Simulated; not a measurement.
# CH5BOSi: one molecule under many settings, part 2 of 2

Gaussian basis; the settings change from run to run.

## 7. BLYP/cc-pVTZ

Set apart from the defaults: charge +1, multiplicity 2, atoms shaken by 0.03 Å, density fitting with cc-pVTZ-jkfit.

File in.yaml:

```yaml
crystal:
  periodic: [false, false, false]
  atoms:
    - {symbol: B, position_ang: [-0.597944, 0.748346, 0.455411]}
    - {symbol: C, position_ang: [0.742750, 0.802429, -0.364529]}
    - {symbol: O, position_ang: [1.044393, -0.269432, -0.819788]}
    - {symbol: Si, position_ang: [-0.186284, -1.191926, 0.083364]}
    - {symbol: H, position_ang: [-1.416167, 0.921586, -0.434891]}
    - {symbol: H, position_ang: [-0.778756, 1.448799, 1.464875]}
    - {symbol: H, position_ang: [1.474426, 1.643558, -0.462513]}
    - {symbol: H, position_ang: [-0.880036, -2.106947, -0.782057]}
    - {symbol: H, position_ang: [0.668489, -1.995945, 0.942869]}
basis:
  gaussian: {orbitals: cc-pVTZ, fitting: {mean_field: cc-pVTZ-jkfit}}
total_charge: 1
magnetization: {spin_polarized: true, initial_magnetization: 1}
hamiltonian: {xc: {name: BLYP}}
```

Run with:

```bash
$ dft run in.yaml --threads 2 --pin off --events-out ev --progress --plain --max-ram 4352MiB
```

The program printed:

```text
Functional definition: BLYP
  name "BLYP"
  cite "Becke, Phys. Rev. A 38, 3098 (1988) doi:10.1103/PhysRevA.38.3098"
  cite "Lee, Yang & Parr, Phys. Rev. B 37, 785 (1988) doi:10.1103/PhysRevB.37.785"
  parameter beta = 0.0042
  parameter a = 0.04918
  parameter b = 0.132
  parameter c = 0.2533
  parameter d = 0.349
  exchange = b88_x(beta = beta)
  correlation = lyp_c(a = a, b = b, c = c, d = d)
508 factors; integrals over basis functions are off by at most 7.1e-1 eV
mean field evaluation 1: about -11685.0730 eV, gradient 6.9e1 eV
mean field evaluation 2: about -11464.8294 eV, gradient 1.9e2 eV
mean field evaluation 4: about -11697.3211 eV, gradient 4.7e1 eV
mean field evaluation 8: about -11708.7408 eV, gradient 8.8e-1 eV
mean field evaluation 16: about -11708.7495 eV, gradient 1.2e-3 eV
mean field evaluation 32: about -11708.6758 eV, gradient 2.7e0 eV
mean field -11708.74950604 eV, -430.2886078714 hartree, gradient 1.7e-5 eV, S^2 0.752505; 4 other end points of the search recorded, 0 dependent functions left out
reference -11708.74985727 eV, -430.2886207790 hartree; 19, 18 occupied and 175, 176 virtual orbitals, 508 factors
Total energy: -11708.74985727 eV, -430.2886207790 hartree
```

Run time: 6.5 s. Hardware: 2 threads of Intel Xeon 6975P-C, shared host.

⟨S²⟩ 0.753.

## 8. r2SCAN/STO-3G

This run has finite nuclei, D3(BJ) dispersion, relativity set to none.

File in.yaml:

```yaml
crystal:
  periodic: [false, false, false]
  atoms:
    - {symbol: B, position_ang: [-0.606585, 0.740021, 0.456013]}
    - {symbol: C, position_ang: [0.739778, 0.840591, -0.321168]}
    - {symbol: O, position_ang: [1.060302, -0.269637, -0.886432]}
    - {symbol: Si, position_ang: [-0.165005, -1.184207, 0.084031]}
    - {symbol: H, position_ang: [-1.406489, 0.942590, -0.447526]}
    - {symbol: H, position_ang: [-0.822285, 1.360741, 1.454941]}
    - {symbol: H, position_ang: [1.458296, 1.655391, -0.487925]}
    - {symbol: H, position_ang: [-0.863413, -2.119468, -0.840767]}
    - {symbol: H, position_ang: [0.694002, -2.012322, 0.971734]}
basis:
  gaussian: {orbitals: STO-3G, nuclear_model: gaussian}
hamiltonian: {xc: {name: r2SCAN}, dispersion: d3bj, pseudopotentials: {relativity: none}}
output: {forces: true}
```

The command is unchanged.

The program printed, cut to the lines that bear on the results:

```text
Warning: the engine holds no damping parameters fitted to this dispersion correction and functional, so the run takes those fitted to r2scan beside the three-body term, which d3bj leaves out (hamiltonian.dispersion, under Limitations)
Functional definition: r2SCAN
  name "r2SCAN"
  cite "Furness, Kaplan, Ning, Perdew & Sun, J. Phys. Chem. Lett. 11, 8208 (2020) doi:10.1021/acs.jpclett.0c02405"
  cite "Furness, Kaplan, Ning, Perdew & Sun, J. Phys. Chem. Lett. 11, 9248 (2020) doi:10.1021/acs.jpclett.0c03077"
  parent r2scan
[...]
377 factors; integrals over basis functions are off by at most 4.8e-5 eV
[...]
mean field -11575.33202054 eV, -425.3856057129 hartree, gradient 2.5e-5 eV, S^2 0.000000; 0 other end points of the search recorded, 0 dependent functions left out
[...]
reference -11575.33202644 eV, -425.3856059298 hartree; 19, 19 occupied and 10, 10 virtual orbitals, 377 factors
Total energy: -11575.37673269 eV, -425.3872488542 hartree
Atom 0 at    -0.606585     0.740021     0.456013 Å, force    -0.883353     0.018893    -0.527252 eV/Å
Atom 1 at     0.739778     0.840591    -0.321168 Å, force    -0.761150     2.979430     1.639922 eV/Å
Atom 2 at     1.060302    -0.269637    -0.886432 Å, force     1.224781    -2.792350    -1.728736 eV/Å
Atom 3 at    -0.165005    -1.184207     0.084031 Å, force    -0.929645    -1.260867     0.815264 eV/Å
Atom 4 at    -1.406489     0.942590    -0.447526 Å, force     0.453729     0.054514     0.845891 eV/Å
Atom 5 at    -0.822285     1.360741     1.454941 Å, force     0.226716    -0.663939    -0.666856 eV/Å
Atom 6 at     1.458296     1.655391    -0.487925 Å, force     0.567704     0.750827    -0.273095 eV/Å
Atom 7 at    -0.863413    -2.119468    -0.840767 Å, force     0.473863     0.474853     0.440316 eV/Å
Atom 8 at     0.694002    -2.012322     0.971734 Å, force    -0.372645     0.438640    -0.545453 eV/Å
Dipole moment:     0.295838    -0.267302    -0.163962 e Å
```

Run time: 1.3 s. Hardware: 2 threads of Intel Xeon 6975P-C, shared host.

Largest force 3.505 eV/Å, dipole 2.07 D.

## 9. PBE/6-31G

Set apart from the defaults: atoms shaken by 0.15 Å, D3(BJ) dispersion, the search for lower states set to full.

File in.yaml:

```yaml
crystal:
  periodic: [false, false, false]
  atoms:
    - {symbol: B, position_ang: [-0.542759, 0.715625, 0.368288]}
    - {symbol: C, position_ang: [0.762924, 0.862580, -0.340252]}
    - {symbol: O, position_ang: [1.053266, -0.063733, -0.729469]}
    - {symbol: Si, position_ang: [-0.200550, -1.052021, 0.134624]}
    - {symbol: H, position_ang: [-1.454833, 0.877133, -0.403508]}
    - {symbol: H, position_ang: [-1.091299, 1.222567, 1.325353]}
    - {symbol: H, position_ang: [1.278338, 1.623599, -0.457103]}
    - {symbol: H, position_ang: [-1.043157, -1.940258, -0.641517]}
    - {symbol: H, position_ang: [0.864466, -1.717296, 0.987386]}
basis:
  gaussian: {orbitals: 6-31G}
hamiltonian: {xc: {name: PBE}, dispersion: d3bj}
scf: {lower_state_search: full}
output: {forces: true}
```

Launched as before.

The program printed, cut to the lines that bear on the results:

```text
Functional definition: PBE
  name "PBE"
  cite "Perdew, Burke & Ernzerhof, Phys. Rev. Lett. 77, 3865 (1996) doi:10.1103/PhysRevLett.77.3865"
  parent pbe
[...]
630 factors; integrals over basis functions are off by at most 1.9e-4 eV
[...]
mean field -11701.29135917 eV, -430.0145260292 hartree, gradient 3.7e-5 eV, S^2 0.000000; 0 other end points of the search recorded, 0 dependent functions left out
[...]
reference -11701.29138994 eV, -430.0145271599 hartree; 19, 19 occupied and 31, 31 virtual orbitals, 630 factors
Total energy: -11701.46377326 eV, -430.0208621302 hartree
Atom 0 at    -0.542759     0.715625     0.368288 Å, force    -4.577781     3.786921     2.915212 eV/Å
Atom 1 at     0.762924     0.862580    -0.340252 Å, force   -12.700347    22.689587    12.878313 eV/Å
Atom 2 at     1.053266    -0.063733    -0.729469 Å, force    12.208832   -29.134958   -15.080147 eV/Å
Atom 3 at    -0.200550    -1.052021     0.134624 Å, force    -0.550549    -4.514205     2.119556 eV/Å
Atom 4 at    -1.454833     0.877133    -0.403508 Å, force    -0.058307     0.266069    -0.763484 eV/Å
Atom 5 at    -1.091299     1.222567     1.325353 Å, force     0.673293     0.246440     0.126760 eV/Å
Atom 6 at     1.278338     1.623599    -0.457103 Å, force     5.522344     8.315557    -1.299722 eV/Å
Atom 7 at    -1.043157    -1.940258    -0.641517 Å, force    -0.305490    -1.178629    -0.819437 eV/Å
Atom 8 at     0.864466    -1.717296     0.987386 Å, force    -0.211996    -0.476782    -0.077051 eV/Å
Dipole moment:     0.214399    -0.181297    -0.180012 e Å
```

It took 0.85 s on 2 threads of Intel Xeon 6975P-C, shared host.

Largest force 35.004 eV/Å, dipole 1.60 D.

## 10. RPBE/def2-mTZVPP

File in.yaml:

```yaml
crystal:
  periodic: [false, false, false]
  atoms:
    - {symbol: B, position_ang: [-0.606585, 0.740021, 0.456013]}
    - {symbol: C, position_ang: [0.739778, 0.840591, -0.321168]}
    - {symbol: O, position_ang: [1.060302, -0.269637, -0.886432]}
    - {symbol: Si, position_ang: [-0.165005, -1.184207, 0.084031]}
    - {symbol: H, position_ang: [-1.406489, 0.942590, -0.447526]}
    - {symbol: H, position_ang: [-0.822285, 1.360741, 1.454941]}
    - {symbol: H, position_ang: [1.458296, 1.655391, -0.487925]}
    - {symbol: H, position_ang: [-0.863413, -2.119468, -0.840767]}
    - {symbol: H, position_ang: [0.694002, -2.012322, 0.971734]}
basis:
  gaussian: {orbitals: def2-mTZVPP}
hamiltonian: {xc: {name: RPBE}}
```

The command is unchanged.

The program printed:

```text
Functional definition: RPBE
  name "RPBE"
  cite "Hammer, Hansen & Nørskov, Phys. Rev. B 59, 7413 (1999) doi:10.1103/PhysRevB.59.7413"
  cite "Perdew, Burke & Ernzerhof, Phys. Rev. Lett. 77, 3865 (1996) doi:10.1103/PhysRevLett.77.3865"
  parameter kappa = 0.804
  parameter beta = 0.06672455060314922
  exchange = rpbe_x(kappa = kappa, mu = beta*pi^2/3)
  correlation = pbe_c(beta = beta)
1043 factors; their error is unknown
mean field evaluation 1: about -11712.0930 eV, gradient 5.3e1 eV
mean field evaluation 2: about -11698.1284 eV, gradient 9.1e1 eV
mean field evaluation 4: about -11718.8434 eV, gradient 1.0e1 eV
mean field evaluation 8: about -11719.1072 eV, gradient 1.5e-1 eV
mean field evaluation 16: about -11719.0905 eV, gradient 1.3e-4 eV
mean field -11719.09054197 eV, -430.6686339325 hartree, gradient 3.4e-5 eV, S^2 0.000000; 0 other end points of the search recorded, 0 dependent functions left out
reference -11719.09058753 eV, -430.6686356067 hartree; 19, 19 occupied and 95, 95 virtual orbitals, 1043 factors
Total energy: -11719.09058753 eV, -430.6686356067 hartree
```

Wall time 1.4 s (2 threads of Intel Xeon 6975P-C, shared host).

## 11. All runs side by side

```csv
level,charge,multiplicity,geometry,functions,energy (eV),time
B3LYP/aug-cc-pVTZ,0,1,"shaken, point charge",303,-11718.961,13 s
RPA/aug-cc-pVTZ,0,1,shaken,303,-11704.704,8 s
wB97/cc-pVDZ,0,1,relaxed,85,-11733.776,3.2 s
rPW86-PBE/def2-TZVP,1,2,relaxed,160,-11726.881,30 s
wB97X/aug-pcseg-2,0,1,"relaxed, point charge",303,-11718.918,13 s
BLYP/cc-pVTZ,1,2,shaken,194,-11708.750,6.5 s
r2SCAN/STO-3G,0,1,relaxed,29,-11575.377,1.3 s
PBE/6-31G,0,1,shaken,50,-11701.464,0.85 s
RPBE/def2-mTZVPP,0,1,relaxed,114,-11719.091,1.4 s
```

## 12. Outcome

What follows sums up all 2 parts.

| quantity | value |
| --- | --- |
| runs | 9 |
| quickest | PBE/6-31G, 0.85 s |
| slowest | rPW86-PBE/def2-TZVP, 30 s |
| spread of total energies, same state and geometry | 158.4 eV |
| dipole, same state and geometry | 1.39 to 2.07 D |

rPW86-PBE/def2-TZVP took 35 times as long as PBE/6-31G. The jobs differ in tasks and options as well as level. Total energies at one charge and spin differ by 158 eV between levels, so only differences within one level mean anything. Some of these runs are scalar-relativistic and others not, which shifts the totals of all-electron atoms past neon by eV; core potentials, where a basis has them, take the core out of the total altogether. 
